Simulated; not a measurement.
# ClFGeHS radical: one molecule under many settings

How do the results and run time of ClFGeHS radical respond when the settings are drawn wide?

Program: an electronic-structure code, Gaussian basis. Level of theory: the settings change from run to run. These are calculated values, not measurements.

**1. The molecule**

An earlier PBE0-D4 in a triple-zeta def2 set relaxation fixed the geometry.

SMILES `[F][Ge]([SH])[Cl]`, 5 atoms, charge 0, spin multiplicity 2.

Atoms are counted from 1 here; the program's logs count them from 0.

Bond lengths: F1–Ge2 1.736 Å, Ge2–S3 2.227 Å, Ge2–Cl4 2.161 Å, S3–H5 1.345 Å. Angles: F1–Ge2–S3 103.5°, F1–Ge2–Cl4 106.1°, S3–Ge2–Cl4 112.6°, Ge2–S3–H5 91.7°.

**2. RPBE/def2-SVP**

This run has charge +1, multiplicity 1, a grid of angular degree 23, high accuracy.

Input file in.yaml:

```yaml
crystal:
  periodic: [false, false, false]
  atoms:
    - {symbol: F, position_ang: [-1.117728, -0.858743, 1.560347]}
    - {symbol: Ge, position_ang: [0.026092, -0.740805, 0.259567]}
    - {symbol: S, position_ang: [0.799721, 1.339534, 0.436747]}
    - {symbol: Cl, position_ang: [-1.100216, -1.056614, -1.557063]}
    - {symbol: H, position_ang: [1.442031, 1.242928, -0.741000]}
basis:
  gaussian: {orbitals: def2-SVP, final_grid: {core_spheres: 8, valence_spheres: 7, degree: 23}}
total_charge: 1
hamiltonian: {xc: {name: RPBE}}
accuracy: high
output: {forces: true}
```

Launch:

```
dft run in.yaml --threads 2 --pin off --events-out ev --progress --plain --max-ram 22528MiB --backend cpu
```

The log of the run:

```text
Functional definition: RPBE
  name "RPBE"
  cite "Hammer, Hansen & Nørskov, Phys. Rev. B 59, 7413 (1999) doi:10.1103/PhysRevB.59.7413"
  cite "Perdew, Burke & Ernzerhof, Phys. Rev. Lett. 77, 3865 (1996) doi:10.1103/PhysRevLett.77.3865"
  parameter kappa = 0.804
  parameter beta = 0.06672455060314922
  exchange = rpbe_x(kappa = kappa, mu = beta*pi^2/3)
  correlation = pbe_c(beta = beta)
1672 factors; integrals over basis functions are off by at most 4.2e-9 eV
mean field evaluation 1: about -82571.7376 eV, gradient 7.0e1 eV
mean field evaluation 2: about -82392.0483 eV, gradient 2.5e2 eV
mean field evaluation 4: about -82575.5570 eV, gradient 4.1e1 eV
mean field evaluation 8: about -82580.5803 eV, gradient 3.3e-1 eV
mean field evaluation 16: about -82580.5807 eV, gradient 4.6e-4 eV
mean field -82580.58070989 eV, -3034.7803659606 hartree, gradient 3.9e-8 eV, S^2 0.000000; 1 other end points of the search recorded, 0 dependent functions left out
the calculation of the forces begins
reference -82580.58071308 eV, -3034.7803660777 hartree; 37, 37 occupied and 50, 50 virtual orbitals, 1672 factors
Total energy: -82580.58071308 eV, -3034.7803660777 hartree
Atom 0 at    -1.117728    -0.858743     1.560347 Å, force     0.446659    -0.553702     0.147138 eV/Å
Atom 1 at     0.026092    -0.740805     0.259567 Å, force    -1.686972     1.535865    -0.501457 eV/Å
Atom 2 at     0.799721     1.339534     0.436747 Å, force     0.203638    -0.610841     0.642777 eV/Å
Atom 3 at    -1.100216    -1.056614    -1.557063 Å, force     0.686233    -0.477696     0.354301 eV/Å
Atom 4 at     1.442031     1.242928    -0.741000 Å, force     0.350443     0.106374    -0.642759 eV/Å
Dipole moment:     0.680878     0.165447    -0.257281 e Å
```

Wall time 2.1 s (2 threads of AMD EPYC 7R13, shared host).

Largest force 2.336 eV/Å.

**3. wPBEh/def2-mTZVP**

This run has charge -1, multiplicity 1, unrestricted orbitals, coordinates scaled by 1.12, density fitting with def2-universal-jkfit, the search for lower states set to light.

Input file in.yaml:

```yaml
crystal:
  periodic: [false, false, false]
  atoms:
    - {symbol: F, position_ang: [-1.251855, -0.961792, 1.747589]}
    - {symbol: Ge, position_ang: [0.029223, -0.829701, 0.290715]}
    - {symbol: S, position_ang: [0.895687, 1.500278, 0.489157]}
    - {symbol: Cl, position_ang: [-1.232242, -1.183407, -1.743911]}
    - {symbol: H, position_ang: [1.615075, 1.392080, -0.829920]}
basis:
  gaussian: {orbitals: def2-mTZVP, fitting: {mean_field: def2-universal-jkfit}}
total_charge: -1
magnetization: {spin_polarized: true, initial_magnetization: 0}
hamiltonian: {xc: {name: wPBEh}}
scf: {lower_state_search: light}
output: {forces: true}
```

The command is unchanged.

The log of the run:

```text
Functional definition: wPBEh
  name "wPBEh"
  cite "Heyd, Scuseria & Ernzerhof, J. Chem. Phys. 118, 8207 (2003) doi:10.1063/1.1564060"
  cite "Krukau, Vydrov, Izmaylov & Scuseria, J. Chem. Phys. 125, 224106 (2006) doi:10.1063/1.2404663"
  cite "Heyd & Scuseria, J. Chem. Phys. 120, 7274 (2004) doi:10.1063/1.1668634"
  cite "Ernzerhof & Perdew, J. Chem. Phys. 109, 3313 (1998) doi:10.1063/1.476928"
  cite "Perdew, Burke & Ernzerhof, Phys. Rev. Lett. 77, 3865 (1996) doi:10.1103/PhysRevLett.77.3865"
  parent pbe
  parameter a = 0.25
  parameter omega = 0.11/bohr
  exchange = wpbe_x - a*pbe_x_sr(omega) + a*exact_x_sr(omega)
  correlation = pbe_c
617 factors; integrals over basis functions are off by at most 1.6e0 eV
617 factors; integrals over basis functions are off by at most 1.8e-7 eV
mean field evaluation 1: about -82598.0231 eV, gradient 1.6e1 eV
mean field evaluation 2: about -82596.4594 eV, gradient 2.5e1 eV
mean field evaluation 4: about -82598.9743 eV, gradient 1.1e0 eV
mean field evaluation 8: about -82598.9825 eV, gradient 3.8e-2 eV
mean field -82598.98251208 eV, -3035.4566197178 hartree, gradient 6.7e-5 eV, S^2 0.000000; 0 other end points of the search recorded, 0 dependent functions left out
the calculation of the forces begins
reference -82598.98254324 eV, -3035.4566208628 hartree; 38, 38 occupied and 64, 64 virtual orbitals, 617 factors
Total energy: -82598.98254324 eV, -3035.4566208628 hartree
Atom 0 at    -1.251855    -0.961792     1.747589 Å, force     0.833312     0.495446    -1.278035 eV/Å
Atom 1 at     0.029223    -0.829701     0.290715 Å, force    -0.208295    -0.644742     1.063568 eV/Å
Atom 2 at     0.895687     1.500278     0.489157 Å, force     0.751779    -0.315268    -2.301720 eV/Å
Atom 3 at    -1.232242    -1.183407    -1.743911 Å, force    -0.093591     0.353033     0.225320 eV/Å
Atom 4 at     1.615075     1.392080    -0.829920 Å, force    -1.283205     0.111531     2.290866 eV/Å
Dipole moment:     0.476443    -0.187036    -0.087848 e Å
```

Run time: 4.1 s. Hardware: 2 threads of AMD EPYC 7R13, shared host; peak memory 0.45 GiB.

Largest force 2.628 eV/Å, ⟨S²⟩ 0.000.

**4. revPBE/cc-pVTZ**

Input file in.yaml:

```yaml
crystal:
  periodic: [false, false, false]
  atoms:
    - {symbol: F, position_ang: [-1.117728, -0.858743, 1.560347]}
    - {symbol: Ge, position_ang: [0.026092, -0.740805, 0.259567]}
    - {symbol: S, position_ang: [0.799721, 1.339534, 0.436747]}
    - {symbol: Cl, position_ang: [-1.100216, -1.056614, -1.557063]}
    - {symbol: H, position_ang: [1.442031, 1.242928, -0.741000]}
basis:
  gaussian: {orbitals: cc-pVTZ}
magnetization: {spin_polarized: true, initial_magnetization: 1}
hamiltonian: {xc: {name: revPBE}}
output: {forces: true}
```

The command is unchanged.

The log of the run:

```text
Functional definition: revPBE
  name "revPBE"
  cite "Zhang & Yang, Phys. Rev. Lett. 80, 890 (1998) doi:10.1103/PhysRevLett.80.890"
  cite "Perdew, Burke & Ernzerhof, Phys. Rev. Lett. 77, 3865 (1996) doi:10.1103/PhysRevLett.77.3865"
  parameter kappa = 1.245
  parameter beta = 0.06672455060314922
  exchange = pbe_x(kappa = kappa, mu = beta*pi^2/3)
  correlation = pbe_c(beta = beta)
1104 factors; their error is unknown
mean field evaluation 1: about -82602.1553 eV, gradient 3.1e1 eV
mean field evaluation 2: about -82579.1424 eV, gradient 8.9e1 eV
mean field evaluation 4: about -82605.0724 eV, gradient 5.6e0 eV
mean field evaluation 8: about -82605.2286 eV, gradient 7.9e-2 eV
mean field evaluation 16: about -82605.1976 eV, gradient 9.5e-5 eV
mean field -82605.19758800 eV, -3035.6850195451 hartree, gradient 3.2e-5 eV, S^2 0.752689; 0 other end points of the search recorded, 0 dependent functions left out
the calculation of the forces begins
reference -82605.19763110 eV, -3035.6850211288 hartree; 38, 37 occupied and 117, 118 virtual orbitals, 1104 factors
Total energy: -82605.19763110 eV, -3035.6850211288 hartree
Atom 0 at    -1.117728    -0.858743     1.560347 Å, force    -0.554266    -0.070423     0.664868 eV/Å
Atom 1 at     0.026092    -0.740805     0.259567 Å, force     0.650958    -0.381367    -0.148149 eV/Å
Atom 2 at     0.799721     1.339534     0.436747 Å, force     0.072105     0.579312     0.339597 eV/Å
Atom 3 at    -1.100216    -1.056614    -1.557063 Å, force    -0.334429    -0.118555    -0.567947 eV/Å
Atom 4 at     1.442031     1.242928    -0.741000 Å, force     0.165632    -0.008967    -0.288369 eV/Å
Dipole moment:     0.411764     0.063906    -0.156870 e Å
```

Run time: 3.8 s. Hardware: 2 threads of AMD EPYC 7R13, shared host; peak memory 0.28 GiB.

Largest force 0.868 eV/Å, dipole 2.14 D, ⟨S²⟩ 0.753.

**5. MP2/pcseg-2**

Edit in.yaml of step 4 so:

```diff
@@ -9,5 +9,6 @@
 basis:
-  gaussian: {orbitals: cc-pVTZ}
+  gaussian: {orbitals: pcseg-2}
 magnetization: {spin_polarized: true, initial_magnetization: 1}
-hamiltonian: {xc: {name: revPBE}}
+hamiltonian: {xc: {name: HF}}
+correlation: {method: mp2}
 output: {forces: true}
```

The command is unchanged.

The log of the run:

```text
Functional definition: HF
  name "HF"
  cite "Fock, Z. Phys. 61, 126 (1930) doi:10.1007/BF01340294"
  parent pbe
  exchange = exact_x
  correlation = 0
1001 factors; integrals over basis functions are off by at most 7.2e-4 eV
mean field evaluation 1: about -82518.1082 eV, gradient 2.3e1 eV
mean field evaluation 2: about -82518.1237 eV, gradient 2.3e1 eV
mean field evaluation 4: about -82520.7334 eV, gradient 2.5e0 eV
mean field evaluation 8: about -82520.8575 eV, gradient 2.2e-1 eV
mean field -82520.85902368 eV, -3032.5856344731 hartree, gradient 5.2e-6 eV, S^2 0.765192; 0 other end points of the search recorded, 0 dependent functions left out
20 core orbitals not correlated: weight in the atoms' cores, before any rotation towards them, 1.000 or more for the frozen orbitals, at most 0.000 for the correlated occupied ones
reference -82520.85902368 eV, -3032.5856344731 hartree; 18, 17 occupied and 117, 118 virtual orbitals, 1001 factors
second order -20.37255655 eV of doubles, -0.00000000 eV of singles
the calculation of the forces begins
mean field evaluation 16: about -82520.8590 eV, gradient 5.2e-6 eV
Total energy: -82541.23158023 eV, -3033.3343121172 hartree
Atom 0 at    -1.117728    -0.858743     1.560347 Å, force     0.145681     0.003708    -0.154204 eV/Å
Atom 1 at     0.026092    -0.740805     0.259567 Å, force    -0.219375     0.344214    -0.203584 eV/Å
Atom 2 at     0.799721     1.339534     0.436747 Å, force    -0.006234    -0.372428    -0.250866 eV/Å
Atom 3 at    -1.100216    -1.056614    -1.557063 Å, force     0.237054     0.062562     0.365484 eV/Å
Atom 4 at     1.442031     1.242928    -0.741000 Å, force    -0.157128    -0.038056     0.243170 eV/Å
Dipole moment:     0.477325     0.041570    -0.194009 e Å
```

It took 14 s on 2 threads of AMD EPYC 7R13, shared host; peak memory 0.82 GiB.

Largest force 0.456 eV/Å, dipole 2.48 D, ⟨S²⟩ 0.765.

**6. wB97X/ANO-RCC-VTZP**

Options: high accuracy.

Edit in.yaml of step 5 so:

```diff
@@ -9,6 +9,6 @@
 basis:
-  gaussian: {orbitals: pcseg-2}
+  gaussian: {orbitals: ANO-RCC-VTZP}
 magnetization: {spin_polarized: true, initial_magnetization: 1}
-hamiltonian: {xc: {name: HF}}
-correlation: {method: mp2}
+hamiltonian: {xc: {name: wB97X}}
+accuracy: high
 output: {forces: true}
```

Same command.

The log of the run:

```text
Functional definition: wB97X
  name "wB97X"
  cite "Chai & Head-Gordon, J. Chem. Phys. 128, 084106 (2008) doi:10.1063/1.2834918"
  cite "Becke, J. Chem. Phys. 107, 8554 (1997) doi:10.1063/1.475007"
  parameter omega = 0.3/bohr
  parameter cx = 0.157706
  parameter cx1 = 0.726479
  parameter cx2 = 1.04760
  parameter cx3 = -5.70635
  parameter cx4 = 13.2794
  parameter css1 = -4.33879
  parameter css2 = 18.2308
  parameter css3 = -31.7430
  parameter css4 = 17.2901
  parameter cos1 = 2.37031
  parameter cos2 = -11.3995
  parameter cos3 = 6.58405
  parameter cos4 = -3.78132
  # The coefficients of nought are those of the uniform gas.
  exchange = spin_sum(e_x_unif_sr(omega)*poly(b97_u_x, 1 - cx, cx1, cx2, cx3, cx4)) + cx*exact_x_sr(omega)
      + exact_x_lr(omega)
  correlation = spin_sum(e_c_pw_same_spin*poly(b97_u_same, 1, css1, css2, css3, css4))
      + integral(e_c_pw_opposite_spin*poly(b97_u_opposite, 1, cos1, cos2, cos3, cos4))
2801 factors; integrals over basis functions are off by at most 4.3e-9 eV
509 factors; integrals over basis functions are off by at most 1.2e-9 eV
mean field evaluation 1: about -83276.3385 eV, gradient 2.9e1 eV
mean field evaluation 2: about -83274.9811 eV, gradient 4.1e1 eV
mean field evaluation 4: about -83279.4151 eV, gradient 1.1e0 eV
mean field evaluation 8: about -83279.5098 eV, gradient 9.9e-2 eV
mean field evaluation 16: about -83279.5100 eV, gradient 4.3e-4 eV
mean field evaluation 32: about -83279.5100 eV, gradient 2.3e-7 eV
mean field -83279.50998831 eV, -3060.4655431911 hartree, gradient 5.0e-8 eV, S^2 0.758317; 0 other end points of the search recorded, 0 dependent functions left out
the calculation of the forces begins
reference -83279.50998389 eV, -3060.4655430288 hartree; 38, 37 occupied and 117, 118 virtual orbitals, 2801 factors
Total energy: -83279.50998389 eV, -3060.4655430288 hartree
Relativity: scalar
Atom 0 at    -1.117728    -0.858743     1.560347 Å, force    -0.084513    -0.014856     0.073961 eV/Å
Atom 1 at     0.026092    -0.740805     0.259567 Å, force     0.098044     0.054437    -0.074702 eV/Å
Atom 2 at     0.799721     1.339534     0.436747 Å, force     0.047254    -0.053253    -0.112606 eV/Å
Atom 3 at    -1.100216    -1.056614    -1.557063 Å, force    -0.007776    -0.004099     0.009116 eV/Å
Atom 4 at     1.442031     1.242928    -0.741000 Å, force    -0.053009     0.017770     0.104232 eV/Å
Dipole moment:     0.487617     0.068771    -0.183342 e Å
```

It took 3.8 min on 2 threads of AMD EPYC 7R13, shared host; peak memory 1.8 GiB.

Largest force 0.135 eV/Å, dipole 2.52 D, ⟨S²⟩ 0.758.

**7. wB97M-V/x2c-TZVPPall**

This run has finite nuclei.

Edit in.yaml of step 6 so:

```diff
@@ -9,6 +9,5 @@
 basis:
-  gaussian: {orbitals: ANO-RCC-VTZP}
+  gaussian: {orbitals: x2c-TZVPPall, nuclear_model: gaussian}
 magnetization: {spin_polarized: true, initial_magnetization: 1}
-hamiltonian: {xc: {name: wB97X}}
-accuracy: high
+hamiltonian: {xc: {name: wB97M-V}}
 output: {forces: true}
```

Launched as before.

The log of the run:

```text
Functional definition: wB97M-V
  name "wB97M-V"
  cite "Mardirossian & Head-Gordon, J. Chem. Phys. 144, 214110 (2016) doi:10.1063/1.4952647"
  cite "Becke, J. Chem. Phys. 107, 8554 (1997) doi:10.1063/1.475007"
  cite "Vydrov & Van Voorhis, J. Chem. Phys. 133, 244103 (2010) doi:10.1063/1.3521275"
  # Of w^i u^j: cxij and so on, Table III.
  parameter omega = 0.3/bohr
  parameter cx = 0.15
  parameter cx01 = 1.007
  parameter cx10 = 0.259
  parameter css00 = 0.443
  parameter css04 = -1.437
  parameter css10 = -4.535
  parameter css20 = -3.390
  parameter css43 = 4.278
  parameter cos00 = 1.000
  parameter cos10 = 1.358
  parameter cos20 = 2.924
  parameter cos21 = -8.812
  parameter cos60 = -1.390
  parameter cos61 = 9.142
  parameter b = 6.0
  parameter c = 0.01
  gx(w, u) = 1 - cx + cx01*u + cx10*w
  gss(w, u) = css00 + css04*u^4 + css10*w + css20*w^2 + css43*w^4*u^3
  gos(w, u) = cos00 + cos10*w + (cos20 + cos21*u)*w^2 + (cos60 + cos61*u)*w^6
  exchange = spin_sum(e_x_unif_sr(omega)*gx(b97_w, b97_u_x)) + cx*exact_x_sr(omega) + exact_x_lr(omega)
  correlation = spin_sum(e_c_pw_mod_same_spin*gss(b97_w, b97_u_same))
      + integral(e_c_pw_mod_opposite_spin*gos(b97_w_opposite, b97_u_opposite)) + vv10(b, c)
1212 factors; their error is unknown
200 factors; integrals over basis functions are off by at most 2.4e-5 eV
mean field evaluation 1: about -83267.2166 eV, gradient 2.8e1 eV
mean field evaluation 2: about -83266.0559 eV, gradient 3.9e1 eV
mean field evaluation 4: about -83270.0467 eV, gradient 1.4e0 eV
mean field evaluation 8: about -83270.1832 eV, gradient 1.1e-1 eV
mean field evaluation 16: about -83270.1835 eV, gradient 5.3e-4 eV
mean field -83270.18346996 eV, -3060.1227999636 hartree, gradient 6.2e-5 eV, S^2 0.755456; 0 other end points of the search recorded, 0 dependent functions left out
the calculation of the forces begins
reference -83270.18350667 eV, -3060.1228013124 hartree; 38, 37 occupied and 139, 140 virtual orbitals, 1212 factors
Total energy: -83270.18350667 eV, -3060.1228013124 hartree
Relativity: scalar
Atom 0 at    -1.117728    -0.858743     1.560347 Å, force    -0.117635     0.003947     0.103970 eV/Å
Atom 1 at     0.026092    -0.740805     0.259567 Å, force     0.168335    -0.015790    -0.098015 eV/Å
Atom 2 at     0.799721     1.339534     0.436747 Å, force     0.032873     0.019346    -0.065392 eV/Å
Atom 3 at    -1.100216    -1.056614    -1.557063 Å, force    -0.030549     0.005149    -0.018374 eV/Å
Atom 4 at     1.442031     1.242928    -0.741000 Å, force    -0.053024    -0.012653     0.077809 eV/Å
Dipole moment:     0.474077     0.046638    -0.169652 e Å
```

Wall time 17 s (2 threads of AMD EPYC 7R13, shared host); peak memory 0.93 GiB.

Largest force 0.195 eV/Å, dipole 2.43 D, ⟨S²⟩ 0.755.

**8. B2GP-PLYP/aug-pcseg-2**

Options: coordinates scaled by 0.96, finite nuclei.

Input file in.yaml:

```yaml
crystal:
  periodic: [false, false, false]
  atoms:
    - {symbol: F, position_ang: [-1.073019, -0.824393, 1.497933]}
    - {symbol: Ge, position_ang: [0.025048, -0.711173, 0.249184]}
    - {symbol: S, position_ang: [0.767732, 1.285952, 0.419278]}
    - {symbol: Cl, position_ang: [-1.056207, -1.014349, -1.494781]}
    - {symbol: H, position_ang: [1.384350, 1.193211, -0.711360]}
basis:
  gaussian: {orbitals: aug-pcseg-2, nuclear_model: gaussian}
magnetization: {spin_polarized: true, initial_magnetization: 1}
hamiltonian: {xc: {name: B2GP-PLYP}}
output: {forces: true}
```

Same command.

The log of the run:

```text
Functional definition: B2GP-PLYP
  name "B2GP-PLYP"
  cite "Karton, Tarnopolsky, Lamère, Schatz & Martin, J. Phys. Chem. A 112, 12868 (2008) doi:10.1021/jp801805p"
  cite "Becke, Phys. Rev. A 38, 3098 (1988) doi:10.1103/PhysRevA.38.3098"
  cite "Lee, Yang & Parr, Phys. Rev. B 37, 785 (1988) doi:10.1103/PhysRevB.37.785"
  parameter a = 0.65
  parameter c = 0.36
  exchange = (1 - a)*b88_x + a*exact_x
  correlation = (1 - c)*lyp_c + c*(mp2_os + mp2_ss)
1481 factors; integrals over basis functions are off by at most 9.3e-4 eV
mean field evaluation 1: about -82577.1560 eV, gradient 2.4e1 eV
mean field evaluation 2: about -82577.2811 eV, gradient 2.5e1 eV
mean field evaluation 4: about -82579.5156 eV, gradient 2.0e0 eV
mean field evaluation 8: about -82579.5634 eV, gradient 3.0e-1 eV
mean field evaluation 16: about -82579.5650 eV, gradient 1.1e-3 eV
mean field -82579.56502331 eV, -3034.7430401670 hartree, gradient 4.1e-6 eV, S^2 0.757644; 0 other end points of the search recorded, 0 dependent functions left out
20 core orbitals not correlated: weight in the atoms' cores, before any rotation towards them, 1.000 or more for the frozen orbitals, at most 0.000 for the correlated occupied ones
reference -82579.56515768 eV, -3034.7430451052 hartree; 18, 17 occupied and 190, 191 virtual orbitals, 1481 factors
second order -24.22922762 eV of doubles, -0.00000000 eV of singles
the calculation of the forces begins
Total energy: -82588.28767963 eV, -3035.0635918743 hartree
Atom 0 at    -1.073019    -0.824393     1.497933 Å, force    -1.558658    -0.201153     1.802856 eV/Å
Atom 1 at     0.025048    -0.711173     0.249184 Å, force     1.839402    -0.901162    -0.483573 eV/Å
Atom 2 at     0.767732     1.285952     0.419278 Å, force    -0.136458     1.413349     1.317115 eV/Å
Atom 3 at    -1.056207    -1.014349    -1.494781 Å, force    -0.859458    -0.278098    -1.404371 eV/Å
Atom 4 at     1.384350     1.193211    -0.711360 Å, force     0.715172    -0.032936    -1.232028 eV/Å
Dipole moment:     0.385972     0.050570    -0.178945 e Å
```

Run time: 47 s. Hardware: 2 threads of AMD EPYC 7R13, shared host; peak memory 1.2 GiB.

Largest force 2.392 eV/Å, dipole 2.06 D, ⟨S²⟩ 0.758.

(Continued in part 2 of 2.)
